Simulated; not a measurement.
**Ga₂F (doublet): inputs that go wrong at a displaced geometry (v2)**

3 inputs are run for Ga₂F (doublet) as typed; the log has to tell whether the result can be used and what must change.

Program: an electronic-structure code, Gaussian basis. Level of theory: the settings change from run to run. These are calculated values, not measurements.

29 further runs of the same task are left out: 8 for a known fault of the program, 10 that didn't finish, 11 set aside as unsound or not needed.

## 1. The geometry

The geometry is a PBE0/def2-TZVP stationary point (not a proven minimum) with its atoms shifted at random (size 0.100 Å). No spin-orbit coupling is included. 

3 atoms, charge 0, spin multiplicity 2.

Atoms are counted from 1 here; the program's logs count them from 0.

Bond lengths: F1–Ga2 2.044 Å, F1–Ga3 2.006 Å. Angles: Ga2–F1–Ga3 90.4°.

As a file:

```xyz
3

F     0.11139   -1.25071   -0.00660
Ga   -0.05349    0.18661    1.43796
Ga    0.02313    0.15419   -1.43616
```

## 2. Input 1

File in.yaml:

```yaml
crystal:
  periodic: [false, false, false]
  atoms:
    - {symbol: F, position_ang: [0.111388, -1.250708, -0.006604]}
    - {symbol: Ga, position_ang: [-0.053486, 0.186611, 1.437963]}
    - {symbol: Ga, position_ang: [0.023134, 0.154187, -1.436163]}
basis:
  gaussian: {orbitals: cc-pVDZ}
magnetization: {spin_polarized: false, initial_magnetization: 1}
correlation: {method: fic_mrcisd_q, electrons: valence, active_space: {window: {electrons: 2, orbitals: 1}}}
scf: {lower_state_search: off}
```

Run with:

```bash
> dft run in.yaml --threads 1 --pin off --events-out ev --progress --plain --max-ram 2393MiB
```

The program printed:

```text
Functional definition: HF
  name "HF"
  cite "Fock, Z. Phys. 61, 126 (1930) doi:10.1007/BF01340294"
  parent pbe
  exchange = exact_x
  correlation = 0
these checks for a lower state are left out or cut short: stability, starts, cluster_reference, orbital_swaps, neighbouring_geometries, increment
784 factors; integrals over basis functions are off by at most 6.1e-4 eV
mean field evaluation 1: about -107372.1794 eV, gradient 2.9e1 eV
mean field evaluation 2: about -107372.1995 eV, gradient 2.9e1 eV
mean field evaluation 4: about -107373.9473 eV, gradient 1.2e0 eV
mean field evaluation 8: about -107373.9738 eV, gradient 8.6e-2 eV
mean field -107373.97412846 eV, -3945.9207685271 hartree, gradient 3.1e-6 eV, S^2 0.750000; 0 other end points of the search recorded, 0 dependent functions left out
reference -107373.97412846 eV, -3945.9207685271 hartree; 36, 35 occupied and 32, 33 virtual orbitals, 784 factors
Error: 2 electrons in 1 orbitals form no window around the highest filled level of the reference
```

Run time: 0.96 s. Hardware: 1 thread of Arm Neoverse V2, shared host.

What is wrong: The run stopped with an error. The active window can't be built from these electrons and orbitals. Fix: choose counts that fit the spin, the electrons and the basis.

## 3. Input 2

File in.yaml:

```yaml
crystal:
  periodic: [false, false, false]
  atoms:
    - {symbol: F, position_ang: [0.111388, -1.250708, -0.006604]}
    - {symbol: Ga, position_ang: [-0.053486, 0.186611, 1.437963]}
    - {symbol: Ga, position_ang: [0.023134, 0.154187, -1.436163]}
basis:
  gaussian: {orbitals: STO-3G, fitting: {mean_field: def2-universal-jkfit}}
magnetization: {spin_polarized: true, initial_magnetization: 2}
correlation: {method: ccsd_t, electrons: all}
```

Same command.

The program printed:

```text
Error: a molecule whose nuclei and cores have a total charge of 71 cannot have a net charge of 0 together with 2 unpaired electrons
```

It took 0.03 s on 1 thread of Arm Neoverse V2, shared host.

**Diagnosis.** The run was refused. The number of unpaired electrons doesn't fit the electron count. To mend it, make charge and initial_magnetization agree.

## 4. Input 3

File in.yaml:

```yaml
crystal:
  periodic: [false, false, false]
  atoms:
    - {symbol: F, position_ang: [0.111388, -1.250708, -0.006604]}
    - {symbol: Ga, position_ang: [-0.053486, 0.186611, 1.437963]}
    - {symbol: Ga, position_ang: [0.023134, 0.154187, -1.436163]}
basis:
  gaussian: {orbitals: cc-pVDZ}
magnetization: {spin_polarized: false, initial_magnetization: 1}
correlation: {active_space: {window: {electrons: 3, orbitals: 3}, states: [{multiplicity: 2, irrep: E1u, weights: [1]}]}}
scf: {lower_state_search: light}
```

Launched as before.

The program printed:

```text
Functional definition: HF
  name "HF"
  cite "Fock, Z. Phys. 61, 126 (1930) doi:10.1007/BF01340294"
  parent pbe
  exchange = exact_x
  correlation = 0
the irreps are read with x along [-0.025, -0.002, 1.000], y along [0.089, -0.996, 0.000] and z along [0.996, 0.089, 0.026] of the geometry given
1338 factors; integrals over basis functions are off by at most 1.5e-7 eV
mean field evaluation 1: about -107372.1728 eV, gradient 2.9e1 eV
mean field evaluation 2: about -107372.1968 eV, gradient 2.9e1 eV
mean field evaluation 4: about -107373.9481 eV, gradient 1.2e0 eV
mean field evaluation 8: about -107373.9740 eV, gradient 8.6e-2 eV
mean field evaluation 16: about -107373.3264 eV, gradient 1.8e-1 eV
mean field evaluation 32: about -107373.9703 eV, gradient 2.4e-1 eV
mean field -107373.97429995 eV, -3945.9207748295 hartree, gradient 2.9e-6 eV, S^2 0.750000; 6 other end points of the search recorded, 0 dependent functions left out
reference -107373.97429995 eV, -3945.9207748295 hartree; 36, 35 occupied and 32, 33 virtual orbitals, 1338 factors
Error: the irrep E1u is not accepted for these orbitals, which take A', A'', or 1 to 2
```

Wall time 5.5 s (1 thread of Arm Neoverse V2, shared host).

What is wrong: The run stopped with an error. The symmetry label isn't in the molecule's group. To mend it, name an irrep that the log lists.

## 5. How the runs ended

```csv
input,level,ended,cause,time
1,"MRCISD+Q(2,1)/cc-pVDZ",stopped by an error,the active window can't be built from these electrons and orbitals,0.96 s
2,CCSD(T) on UHF/STO-3G,refused,the number of unpaired electrons doesn't fit the electron count,0.03 s
3,"CASSCF(3,3)/cc-pVDZ",stopped by an error,the symmetry label isn't in the molecule's group,5.5 s
```

2 stopped by an error, 1 refused.
